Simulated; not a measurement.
# LiPt2: from the listed structure to its properties

This session takes LiPt2 and sets out to relax cell and atoms, compute bands, density of states and charges and compare with the cell as listed.

Computed with an electronic-structure code (DFT r2SCAN, scalar-relativistic, plane waves, PAW, unless a step's input says otherwise).

### 1 The starting structure

The structure is cubic, space group Fd-3m (No. 227). The conventional cell has a = 7.600 Å, b = 7.600 Å, c = 7.600 Å, α = 90.00°, β = 90.00°, γ = 90.00°. Li (site symmetry -43m) has 12 Pt at 3.15 Å and 4 Li at 3.29 Å in its first shell of neighbours. Around Pt (site symmetry -3m) lie 6 Pt at 2.69 Å and 6 Li at 3.15 Å.

Coordinates:

```cif
data_structure
_symmetry_space_group_name_H-M 'Fd-3m:1'
_symmetry_Int_Tables_number 227
_cell_length_a 7.6000
_cell_length_b 7.6000
_cell_length_c 7.6000
_cell_angle_alpha 90.000
_cell_angle_beta 90.000
_cell_angle_gamma 90.000
_cell_volume 438.98
loop_
_atom_site_label
_atom_site_type_symbol
_atom_site_symmetry_multiplicity
_atom_site_Wyckoff_symbol
_atom_site_fract_x
_atom_site_fract_y
_atom_site_fract_z
_atom_site_occupancy
Li1 Li 8 a 0.50000 0.00000 0.50000 1
Pt1 Pt 16 d 0.12500 0.62500 0.12500 1
```

Source of the structure: the Crystallography Open Database.

### 2 Quick check of gap, pressure and forces

Contents of input.yaml:

```yaml
crystal:
  lattice:
    - [0.0, 3.8, 3.8]
    - [3.8, 0.0, 3.8]
    - [3.8, 3.8, 0.0]
  atoms:
    - { symbol: Li, position: [0.5, 0.5, 0.5] }
    - { symbol: Li, position: [0.75, 0.75, 0.75] }
    - { symbol: Pt, position: [0.125, 0.125, 0.125] }
    - { symbol: Pt, position: [0.625, 0.125, 0.125] }
    - { symbol: Pt, position: [0.125, 0.125, 0.625] }
    - { symbol: Pt, position: [0.125, 0.625, 0.125] }
basis:
  ecutwfc: 500
kpoints:
  mp_grid: { grid: [4, 4, 4] }
hamiltonian:
  xc: r2scan
scf:
  occupations: { method: gaussian, width: 0.1 }
output:
  forces: true
  stress: true
  eigenvalues: true
```

Started as:

```
$ dft run input.yaml --threads 1 --pin off --max-ram 2560MiB --backend cpu --events-out ev --progress --plain --runs-dir out
```

Output, cut to the lines that bear on the results:

```text
[...]
SCF converged after 7 iterations
Free energy (F): -50559.556142 eV
[...]
E sigma→0 (E₀):  -50559.547497 eV
Entropy (-TS):   -0.017291 eV (-2.882 meV/atom)
Fermi energy:    11.809029 eV
[...]
--- Forces (eV/Å), atoms counted from 1 ---
  atom   1  Li     0.00000000     0.00000000     0.00000000
  atom   2  Li     0.00000000    -0.00000000    -0.00000000
  atom   3  Pt     0.00000000    -0.00000000     0.00000000
  atom   4  Pt     0.00000000    -0.00000000     0.00000000
  atom   5  Pt     0.00000000     0.00000000    -0.00000000
  atom   6  Pt     0.00000000    -0.00000000    -0.00000000
[...]
--- Stress (GPa, compression-positive) ---
      -10.141342       0.000000      -0.000000
        0.000000     -10.141342       0.000000
       -0.000000      -0.000000     -10.141342
  P = ⅓ Tr σ = -10.1413 GPa (-101.413 kbar)
--- Band table (eV; the first three rows and the last of 8) ---
[...]
```

It took 6.7 s on 1 thread of Arm Neoverse V2, shared host; peak memory 0.62 GiB.

From the probe: pressure -10.1 GPa, largest force 0.00 eV/Å, gap on this mesh none (metal). Stress or forces are large, so a loose relaxation on a coarse mesh comes first.

### 3 A loose first relaxation

input.yaml, as its differences from that of step 2:

```diff
@@ -24 +24,6 @@
   eigenvalues: true
+relax:
+  adjacent_minimum: "off"
+  f_tol: 0.05
+  max_steps: 80
+  cell: { stress_tol: 0.5 }
```

Started as:

```
$ dft run input.yaml --threads 1 --pin off --max-ram 2560MiB --backend cpu --events-out ev --progress --plain --runs-dir out
```

Output:

```text
Warning: RAYON_NUM_THREADS=1 ignored (pool sized by the plan → 1); use --threads N
Engine: dft, aarch64-unknown-linux-gnu
Pseudopotentials: kind: paw
Pseudopotential: Li, paw, valence charge 3, recommended cutoff 500 eV (meta_gga), Li.paw
Pseudopotential: Pt, paw, valence charge 18, recommended cutoff 500 eV (meta_gga), Pt.paw
Functional definition: r2SCAN
  parameter k0 = 0.174
  parameter k1 = 0.065
  parameter a1 = 4.9479
  exchange = r2scan_x(k0 = k0, k1 = k1, a1 = a1)
  correlation = r2scan_c
Crystal: 6 atoms, lattice volume = 109.744 Å³
Basis set: ecut = 500 eV, 2741 PW (Γ), exchange–correlation on 160×160×160 points (64 copies of the dense FFT grid, shifted against one another)
Bands: 47, of which v1, the nominal top of the filled ones, is band 39 counted from 1 (38 counted from 0)
Symmetry: 48 space group operations
Space group: Fd-3m (ITA 227), of the structure as read, at distance tolerance 4.8e-5 Å
k-points: 8 of 64
Non-local potential: Li, projectors of the file, l = 0: 3, l = 1: 2, l = 2: 1
Non-local potential: Pt, projectors of the file, l = 0: 3, l = 1: 2, l = 2: 2, l = 3: 1
PAW form: soft (Blöchl's): semilocal exchange-correlation on the pseudo side does not see the compensation charge
PAW frozen core: Pt, regenerated for the run's functional (the file was generated under x = pbe(κ = 0.804, μ = 0.2195149727645171), c = pbe(β = 0.06672455060314922))
PAW one-centre angular grid: Li, 302 points (default); XC on 327 of its mesh's 2665 points in the sphere
PAW one-centre angular grid: Pt, 590 points (default); XC on 160 Gauss nodes
Initial density: superposition of atomic densities (neutral atoms: chi_scale 0, normalization atom), corrected by the library's trained network
Initial wavefunctions: pseudopotential atomic-orbital guess
Functional: x = r2scan, c = r2scan; τ floored in thin density (d = 2e-4 eV/Å³)
SCF iter   1: F=—  HF=-50559.506706 eV  |F-HF|=—  |Δ(HF+E_count)|=         —  Δρ=1.06e-2  dr2=8.92e-2  dr2_τ=7.24e-2  ethr=1.77e-3  ⟨swp⟩=5.6  Hψ=1300  notcnv=0  defer=3
preconditioner: auto → LDOS  [insulator: Δε(μ)=0.135 eV  Ē_g=7.342 eV  σ=0.100 eV  W_gap=0.59  n_scr=26 (ndim 8)  ℏωp=23.0 eV  f_vac=0.028  D(μ)=3.96/eV (n_scr^D=26)  ε∞_Penn≈10.8  β→1.0]
SCF iter   2: F=—  HF=-50559.570990 eV  |F-HF|=—  |Δ(HF+E_count)|=   6.43e-2  Δρ=7.28e-3  dr2=5.48e-2  dr2_τ=1.03e-2  ethr=1.14e-4  ⟨swp⟩=2.0  Hψ=754  notcnv=0  defer=21
SCF iter   3: F=—  HF=-50559.556653 eV  |F-HF|=—  |Δ(HF+E_count)|=   1.43e-2  Δρ=1.28e-3  dr2=2.71e-3  dr2_τ=3.94e-4  ethr=7.02e-5  ⟨swp⟩=2.0  Hψ=550  notcnv=0  defer=21
SCF iter   4: F=—  HF=-50559.556115 eV  |F-HF|=—  |Δ(HF+E_count)|=   5.39e-4  Δρ=2.58e-4  dr2=4.13e-5  dr2_τ=1.09e-5  ethr=3.48e-6  ⟨swp⟩=2.0  Hψ=506  notcnv=0  defer=21
SCF iter   5: F=—  HF=-50559.556141 eV  |F-HF|=—  |Δ(HF+E_count)|=   2.58e-5  Δρ=5.50e-5  dr2=1.43e-6  dr2_τ=4.20e-7  ethr=5.29e-8  ⟨swp⟩=2.0  Hψ=611  notcnv=0  defer=21
SCF iter   6: F=—  HF=-50559.556142 eV  |F-HF|=—  |Δ(HF+E_count)|=   1.46e-6  Δρ=1.25e-5  dr2=1.08e-7  dr2_τ=1.13e-8  ethr=1.28e-10  ⟨swp⟩=10.0  Hψ=1806  notcnv=0
SCF iter   7: F=-50559.556142 eV  HF=-50559.556142 eV  |F-HF|=1.99e-9  |Δ(HF+E_count)|=   1.49e-7  Δρ=1.39e-6  dr2=7.91e-10  dr2_τ=8.49e-11  ethr=1.28e-10  ⟨swp⟩=4.0  Hψ=1181  notcnv=0
SCF 1 converged in 7 iterations: F = -50559.556142 eV  dr2 = 7.91e-10
relax step   1: F+E_penalty+E_count = -50559.55614212 eV  Δ(F+E_penalty+E_count) = +0.000e0 eV  max|allowed force component| = 1.108e-18 eV/Å  Δτ_max = 0.0000 Å  P = -10.141 GPa  Ω = 109.744 Å³  (7 SCF iters, dr2 threshold 1.00e-7 eV, accepted)
Crystal: 6 atoms, lattice volume = 94.464 Å³
Basis set: ecut = 500 eV, 2421 PW (Γ), exchange–correlation on 160×160×160 points (64 copies of the dense FFT grid, shifted against one another)
Initial density: handed on by an earlier stage of this run
Initial wavefunctions: those handed on with the density
iter 1 solved again at ethr=4.05e-4 eV; its pass at ethr=3.10e-3 eV (dr2=3.16e-1 eV) is discarded
SCF iter   1: F=—  HF=-50558.130214 eV  |F-HF|=—  |Δ(HF+E_count)|=         —  Δρ=1.35e-2  dr2=3.15e-1  dr2_τ=3.01e0  ethr=4.05e-4  ⟨swp⟩=1.2  Hψ=1898  notcnv=0
preconditioner: auto → LDOS  [insulator: Δε(μ)=0.192 eV  Ē_g=8.375 eV  σ=0.100 eV  W_gap=0.62  n_scr=26 (ndim 8)  ℏωp=24.8 eV  f_vac=0.015  D(μ)=2.84/eV (n_scr^D=14)  ε∞_Penn≈9.7  β→1.0]
SCF iter   2: F=—  HF=-50559.763610 eV  |F-HF|=—  |Δ(HF+E_count)|=    1.63e0  Δρ=1.65e-2  dr2=4.06e-1  dr2_τ=3.98e-2  ethr=4.04e-4  ⟨swp⟩=2.8  Hψ=734  notcnv=0
preconditioner: auto → Resta (q_TF=auto, 2.643 Å⁻¹)  ε∞=9.4  [insulator: Δε(μ)=0.159 eV  Ē_g=8.532 eV  σ=0.100 eV  W_gap=0.61  n_scr=26 (ndim 8)  ℏωp=24.8 eV  f_vac=0.004  D(μ)=3.30/eV (n_scr^D=26)  ε∞_Penn≈9.4  β→0.5]
SCF iter   3: F=—  HF=-50559.655589 eV  |F-HF|=—  |Δ(HF+E_count)|=   1.08e-1  Δρ=3.24e-3  dr2=4.74e-3  dr2_τ=6.13e-4  ethr=4.04e-4  ⟨swp⟩=2.0  Hψ=613  notcnv=0  defer=22
SCF iter   4: F=—  HF=-50559.656750 eV  |F-HF|=—  |Δ(HF+E_count)|=   1.16e-3  Δρ=5.34e-4  dr2=3.43e-4  dr2_τ=4.46e-5  ethr=6.07e-6  ⟨swp⟩=3.0  Hψ=675  notcnv=0  defer=22
SCF iter   5: F=—  HF=-50559.656763 eV  |F-HF|=—  |Δ(HF+E_count)|=   1.27e-5  Δρ=8.83e-5  dr2=6.72e-6  dr2_τ=6.95e-7  ethr=4.40e-7  ⟨swp⟩=2.0  Hψ=499  notcnv=0  defer=22
SCF iter   6: F=—  HF=-50559.656769 eV  |F-HF|=—  |Δ(HF+E_count)|=   6.20e-6  Δρ=3.29e-5  dr2=1.90e-6  dr2_τ=8.71e-8  ethr=7.69e-10  ⟨swp⟩=9.8  Hψ=1645  notcnv=0
SCF iter   7: F=-50559.656769 eV  HF=-50559.656769 eV  |F-HF|=3.93e-8  |Δ(HF+E_count)|=   5.09e-8  Δρ=9.86e-6  dr2=1.49e-7  dr2_τ=8.66e-9  ethr=7.69e-10  ⟨swp⟩=5.0  Hψ=1357  notcnv=0
SCF 2 converged in 7 iterations: F = -50559.656769 eV  dr2 = 1.49e-7
relax step   2: F+E_penalty+E_count = -50559.65676905 eV  Δ(F+E_penalty+E_count) = -1.006e-1 eV  max|allowed force component| = 5.493e-18 eV/Å  Δτ_max = 0.0000 Å  P = +11.420 GPa  Ω = 94.464 Å³  energy of the carried Pulay correction = +4.113e-3 eV  (7 SCF iters, dr2 threshold 6.00e-7 eV, accepted)
Crystal: 6 atoms, lattice volume = 101.985 Å³
Basis set: ecut = 500 eV, 2637 PW (Γ), exchange–correlation on 160×160×160 points (64 copies of the dense FFT grid, shifted against one another)
iter 1 solved again at ethr=2.42e-4 eV; its pass at ethr=3.10e-3 eV (dr2=1.89e-1 eV) is discarded
SCF iter   1: F=—  HF=-50559.007448 eV  |F-HF|=—  |Δ(HF+E_count)|=         —  Δρ=1.10e-2  dr2=1.96e-1  dr2_τ=8.31e-1  ethr=2.42e-4  ⟨swp⟩=1.0  Hψ=1594  notcnv=0
preconditioner: auto → LDOS  [insulator: Δε(μ)=0.139 eV  Ē_g=7.814 eV  σ=0.100 eV  W_gap=0.62  n_scr=26 (ndim 8)  ℏωp=23.8 eV  f_vac=0.023  D(μ)=3.99/eV (n_scr^D=26)  ε∞_Penn≈10.3  β→1.0]
SCF iter   2: F=—  HF=-50559.929782 eV  |F-HF|=—  |Δ(HF+E_count)|=   9.22e-1  Δρ=1.51e-2  dr2=2.79e-1  dr2_τ=3.84e-2  ethr=2.42e-4  ⟨swp⟩=2.0  Hψ=721  notcnv=0
SCF iter   3: F=—  HF=-50559.866941 eV  |F-HF|=—  |Δ(HF+E_count)|=   6.28e-2  Δρ=5.14e-3  dr2=2.84e-2  dr2_τ=1.20e-3  ethr=2.42e-4  ⟨swp⟩=2.4  Hψ=611  notcnv=0  defer=18
SCF iter   4: F=—  HF=-50559.860500 eV  |F-HF|=—  |Δ(HF+E_count)|=   6.44e-3  Δρ=3.87e-4  dr2=1.14e-4  dr2_τ=1.50e-5  ethr=3.64e-5  ⟨swp⟩=2.0  Hψ=514  notcnv=0  defer=18
SCF iter   5: F=—  HF=-50559.860432 eV  |F-HF|=—  |Δ(HF+E_count)|=   6.74e-5  Δρ=1.05e-4  dr2=9.69e-6  dr2_τ=1.61e-6  ethr=1.47e-7  ⟨swp⟩=2.0  Hψ=664  notcnv=0  defer=18
SCF iter   6: F=-50559.860430 eV  HF=-50559.860430 eV  |F-HF|=7.35e-9  |Δ(HF+E_count)|=   2.01e-6  Δρ=7.26e-6  dr2=3.03e-8  dr2_τ=1.61e-8  ethr=7.69e-10  ⟨swp⟩=7.9  Hψ=1790  notcnv=0
SCF 3 converged in 6 iterations: F = -50559.860430 eV  dr2 = 3.03e-8
relax step   3: F+E_penalty+E_count = -50559.86043040 eV  Δ(F+E_penalty+E_count) = -2.037e-1 eV  max|allowed force component| = 3.180e-18 eV/Å  Δτ_max = 0.0000 Å  P = -1.666 GPa  Ω = 101.985 Å³  energy of the carried Pulay correction = +2.014e-3 eV  (6 SCF iters, dr2 threshold 6.00e-7 eV, accepted)
Crystal: 6 atoms, lattice volume = 100.848 Å³
iter 1 solved again at ethr=4.13e-6 eV; its pass at ethr=3.10e-3 eV (dr2=3.22e-3 eV) is discarded
SCF iter   1: F=—  HF=-50559.850321 eV  |F-HF|=—  |Δ(HF+E_count)|=         —  Δρ=1.33e-3  dr2=3.07e-3  dr2_τ=1.73e-2  ethr=4.13e-6  ⟨swp⟩=1.0  Hψ=1536  notcnv=0
preconditioner: auto → LDOS  [insulator: Δε(μ)=0.161 eV  Ē_g=7.910 eV  σ=0.100 eV  W_gap=0.59  n_scr=26 (ndim 8)  ℏωp=24.0 eV  f_vac=0.023  D(μ)=3.01/eV (n_scr^D=14)  ε∞_Penn≈10.2  β→1.0]
SCF iter   2: F=—  HF=-50559.868516 eV  |F-HF|=—  |Δ(HF+E_count)|=   1.82e-2  Δρ=2.08e-3  dr2=6.22e-3  dr2_τ=6.41e-4  ethr=3.93e-6  ⟨swp⟩=2.0  Hψ=660  notcnv=0
SCF iter   3: F=—  HF=-50559.867066 eV  |F-HF|=—  |Δ(HF+E_count)|=   1.45e-3  Δρ=7.37e-4  dr2=7.04e-4  dr2_τ=1.86e-5  ethr=3.93e-6  ⟨swp⟩=2.0  Hψ=520  notcnv=0
SCF iter   4: F=—  HF=-50559.866900 eV  |F-HF|=—  |Δ(HF+E_count)|=   1.66e-4  Δρ=2.93e-5  dr2=6.15e-7  dr2_τ=7.50e-8  ethr=9.02e-7  ⟨swp⟩=2.0  Hψ=533  notcnv=0
SCF iter   5: F=—  HF=-50559.866889 eV  |F-HF|=—  |Δ(HF+E_count)|=   1.14e-5  Δρ=1.08e-5  dr2=9.37e-8  dr2_τ=2.03e-8  ethr=7.69e-10  ⟨swp⟩=6.6  Hψ=1638  notcnv=0
SCF iter   6: F=-50559.866889 eV  HF=-50559.866889 eV  |F-HF|=2.40e-10  |Δ(HF+E_count)|=   2.84e-9  Δρ=1.67e-6  dr2=2.00e-9  dr2_τ=4.30e-10  ethr=1.20e-10  ⟨swp⟩=2.0  Hψ=1060  notcnv=0
SCF 4 converged in 6 iterations: F = -50559.866889 eV  dr2 = 2.00e-9
relax step   4: F+E_penalty+E_count = -50559.86688867 eV  Δ(F+E_penalty+E_count) = -6.458e-3 eV  max|allowed force component| = 2.506e-18 eV/Å  Δτ_max = 0.0000 Å  P = -0.050 GPa  Ω = 100.848 Å³  energy of the carried Pulay correction = +2.322e-3 eV  (6 SCF iters, dr2 threshold 6.00e-7 eV, accepted)
Initial wavefunctions: pseudopotential atomic-orbital guess (no wavefunctions were taken with the density)
iter 1 solved again at ethr=1.34e-7 eV; its pass at ethr=3.10e-3 eV (dr2=1.04e-4 eV) is discarded
SCF iter   1: F=—  HF=-50559.864951 eV  |F-HF|=—  |Δ(HF+E_count)|=         —  Δρ=1.60e-4  dr2=3.03e-6  dr2_τ=3.99e-5  ethr=1.34e-7  ⟨swp⟩=3.0  Hψ=2185  notcnv=0
preconditioner: auto → LDOS  [insulator: Δε(μ)=0.159 eV  Ē_g=7.909 eV  σ=0.100 eV  W_gap=0.59  n_scr=26 (ndim 8)  ℏωp=24.0 eV  f_vac=0.023  D(μ)=3.03/eV (n_scr^D=14)  ε∞_Penn≈10.2  β→1.0]
SCF iter   2: F=—  HF=-50559.864961 eV  |F-HF|=—  |Δ(HF+E_count)|=   1.02e-5  Δρ=1.74e-5  dr2=2.10e-7  dr2_τ=7.18e-8  ethr=3.88e-9  ⟨swp⟩=2.0  Hψ=687  notcnv=0
SCF iter   3: F=—  HF=-50559.864961 eV  |F-HF|=—  |Δ(HF+E_count)|=   9.68e-9  Δρ=1.20e-5  dr2=1.75e-7  dr2_τ=2.69e-8  ethr=2.69e-10  ⟨swp⟩=2.0  Hψ=687  notcnv=0
SCF iter   4: F=—  HF=-50559.864961 eV  |F-HF|=—  |Δ(HF+E_count)|=   4.32e-8  Δρ=3.54e-6  dr2=1.27e-8  dr2_τ=2.66e-10  ethr=2.25e-10  ⟨swp⟩=2.5  Hψ=530  notcnv=0
SCF iter   5: F=-50559.864961 eV  HF=-50559.864961 eV  |F-HF|=5.89e-10  |Δ(HF+E_count)|=   3.15e-9  Δρ=7.76e-7  dr2=7.26e-10  dr2_τ=2.86e-11  ethr=7.69e-12  ⟨swp⟩=4.9  Hψ=1271  notcnv=0
SCF 5 converged in 5 iterations: F = -50559.864961 eV  dr2 = 7.26e-10
relax step   5: F+E_penalty+E_count = -50559.86496091 eV  Δ(F+E_penalty+E_count) = +1.928e-3 eV  max|allowed force component| = 2.698e-18 eV/Å  Δτ_max = 0.0000 Å  P = -0.064 GPa  Ω = 100.848 Å³  stress off target by 6.36e-2 GPa  SCF on the basis re-selected at this cell (its energy is not comparable with the rows above)  (5 SCF iters)
basis re-selected at this cell: Δ(F+E_penalty+E_count) = +1.928e-3 eV, ΔP = -0.014 GPa vs the last step (what re-selecting the basis moved, of the pressure what is left beyond the Pulay correction that the steps carried, after the strain that the cell walked since its last selection, with what the two solves' SCF thresholds leave and, on support functions, any second-order correction that the steps lacked; it is no measure of the basis error at this ecutwfc). This SCF's stress stands 6.36e-2 GPa from its target on what of the cell is left free (relax.cell.stress_tol is 5.00e-1 GPa) and its largest allowed force component is 2.70e-18 eV/Å (relax.f_tol is 5.00e-2 eV/Å): within both
SCF converged after 5 iterations
Free energy (F): -50559.864961 eV
Harris-Foulkes:  -50559.864961 eV  (|F-HF|=5.89e-10)
Internal energy: -50559.849825 eV  (E = F + TS)
E sigma→0 (E₀):  -50559.857393 eV
Entropy (-TS):   -0.015136 eV (-2.523 meV/atom)
Fermi energy:    13.368713 eV
--- Per-component energies (eV) ---
  E_band       = -1366.051878
  E_kinetic    = 2597.177973
  E_local      = -10048.072221  (includes V_loc(G=0)·N_el)
  E_nonlocal   = 738.956879
  E_hartree    = 3933.373517
  E_xc         = -1022.902290
  E_vxc        = -1384.508634  (∫ρ·V_xc dr)
  E_paw        = -37964.057820  (= ΣΔE_a)
  E_vpaw       = -1226.373727  (= ΣTr[D̂ρ^β])
  E_aug_tail   = 0.000410  (compensation charges beyond the density's cutoff)
  E_vtau       = 90.023695  (kinetic-family band-sum trace: ∫τ·v_τ [+ j·A + Jᵃ·Aᵃ] dr)
  E_ewald      = -8793.400296
  E_core_change = -0.925978  (= ΣΔE_core)
  E_smearing   = -0.015136  (= −TS)
  E_closure    = 0.000000  (closes the sum)
  Σ components = -50559.864961   (vs F -50559.864961, Δ=0.00e0)
--- Forces (eV/Å), atoms counted from 1 ---
  atom   1  Li    -0.00000000     0.00000000     0.00000000
  atom   2  Li     0.00000000    -0.00000000    -0.00000000
  atom   3  Pt     0.00000000    -0.00000000    -0.00000000
  atom   4  Pt     0.00000000    -0.00000000    -0.00000000
  atom   5  Pt     0.00000000    -0.00000000     0.00000000
  atom   6  Pt     0.00000000    -0.00000000    -0.00000000
  max |Σ_I F_I| component: 1.16e-18 eV/Å
--- Stress (GPa, compression-positive) ---
       -0.063648       0.000000       0.000000
        0.000000      -0.063648       0.000000
        0.000000       0.000000      -0.063648
  P = ⅓ Tr σ = -0.0636 GPa (-0.636 kbar)
--- Band table (eV; the first three rows and the last of 8) ---
  k-point 0: bands = ["-86.7171", "-86.6574", "-86.6574", "-86.6574", "-41.1247", "-40.5552", "-40.5552", "-40.5552", "-40.2460", "-40.2460", "-40.0842", "-40.0842", "-40.0842", "-39.9712", "-39.9712", "-39.9712", "-33.7947", "-33.7883", "4.1381", "7.3429", "7.3464", "7.3464", "7.3464", "8.6277", "8.6277", "9.0573", "9.0573", "9.0573", "12.4230", "12.4230", "12.4230", "12.4686", "12.4686", "12.4686", "12.6938", "12.6938", "15.0405", "15.0897", "15.0897", "15.0897", "15.5010", "15.5010", "15.5010", "18.7686", "18.7686", "20.3981", "20.3981"]
  k-point 1: bands = ["-86.7108", "-86.6637", "-86.6574", "-86.6574", "-41.0550", "-40.5714", "-40.5324", "-40.5324", "-40.2280", "-40.2280", "-40.1440", "-40.0954", "-40.0954", "-40.0026", "-40.0026", "-39.9712", "-33.7940", "-33.7890", "4.6975", "7.5339", "7.7154", "7.7154", "7.7697", "8.8809", "8.8809", "9.0954", "9.4792", "9.4792", "11.1944", "11.6922", "11.6922", "12.2210", "12.2210", "12.4343", "12.5219", "12.5219", "12.7059", "13.3474", "13.3474", "15.0894", "15.6297", "16.5379", "16.5379", "18.5415", "18.5415", "21.0698", "21.0698"]
  k-point 2: bands = ["-86.7022", "-86.6724", "-86.6574", "-86.6574", "-40.9671", "-40.6018", "-40.5087", "-40.5087", "-40.2080", "-40.1858", "-40.1858", "-40.1352", "-40.1352", "-40.0306", "-40.0306", "-39.9711", "-33.7930", "-33.7899", "5.3801", "8.0623", "8.0623", "8.2168", "8.3920", "9.2451", "9.7465", "9.7465", "9.8118", "10.2305", "10.2305", "10.3106", "10.6363", "10.6363", "11.0927", "11.0927", "12.3530", "12.3530", "12.4004", "12.6675", "12.6675", "15.0891", "15.7960", "16.5489", "16.5489", "18.8538", "18.8538", "21.6140", "22.6508"]
  k-point 7: bands = ["-86.6873", "-86.6873", "-86.6574", "-86.6574", "-40.7951", "-40.7951", "-40.4583", "-40.4583", "-40.2200", "-40.2200", "-40.1570", "-40.1570", "-40.0747", "-40.0747", "-40.0326", "-40.0326", "-33.7914", "-33.7914", "6.9715", "6.9715", "8.5233", "8.5233", "9.2604", "9.2604", "9.4415", "9.4415", "10.0023", "10.0023", "10.3257", "10.3257", "10.4449", "10.4449", "11.2982", "11.2982", "11.6932", "11.6932", "12.3130", "12.3130", "13.1396", "13.1396", "14.4784", "14.4784", "18.7105", "18.7105", "20.6603", "20.6603", "23.9517"]
--- Relaxed structure (4 steps of the walk, 4 accepted, 1 SCFs on fresh bases) ---
  F+E_penalty+E_count = -50559.86496091 eV   max|allowed force component| = 2.698e-18 eV/Å   (the final SCF, on the basis selected at the relaxed cell)
  cell:  # Å, volume = 100.8484 Å³
    - [9.681206975028388e-34, 3.6944200322434226, 3.6944200322434226]
    - [3.6944200322434226, -6.1144465520014745e-34, 3.6944200322434226]
    - [3.6944200322434226, 3.6944200322434226, -2.5476860164477946e-34]
  atoms:
    - { symbol: Li, position: [0.5, 0.5, 0.5] }
    - { symbol: Li, position: [0.7499999999999999, 0.7499999999999999, 0.7499999999999999] }
    - { symbol: Pt, position: [0.125, 0.125, 0.125] }
    - { symbol: Pt, position: [0.625, 0.125, 0.125] }
    - { symbol: Pt, position: [0.125, 0.125, 0.625] }
    - { symbol: Pt, position: [0.125, 0.625, 0.125] }
```

Wall time 31 s (1 thread of Arm Neoverse V2, shared host); peak memory 0.64 GiB.

The steps of the relaxation:

```csv
step,energy from step 1 (eV/cell),largest force component (eV/Å),pressure (GPa),volume (Å³)
1,0.0000,0.0000,-10.14,109.74
2,-0.1006,0.0000,11.42,94.46
3,-0.3043,0.0000,-1.67,101.98
4,-0.3107,0.0000,-0.05,100.85
5,-0.3088,0.0000,-0.06,100.85
```

Step 1 is the start. Step 5 repeats the geometry before it on a plane-wave basis chosen anew for that cell, so its energy need not be comparable with the rows above.

Lengths and angles in the start's conventional setting:

|  | before | after | change |
| --- | --- | --- | --- |
| a (Å) | 7.600 | 7.389 | -2.8 % |
| b (Å) | 7.600 | 7.389 | -2.8 % |
| c (Å) | 7.600 | 7.389 | -2.8 % |
| volume (Å³/atom) | 18.29 | 16.81 | -8.1 % |
| shortest distance (Å) | 2.687 | 2.612 | -2.8 % |
| space group (0.01 Å) | Fd-3m | Fd-3m | same |

The run keeps the 48 symmetry operations of the start, so it could not have lowered the symmetry.

(Continued in part 2 of 3.)
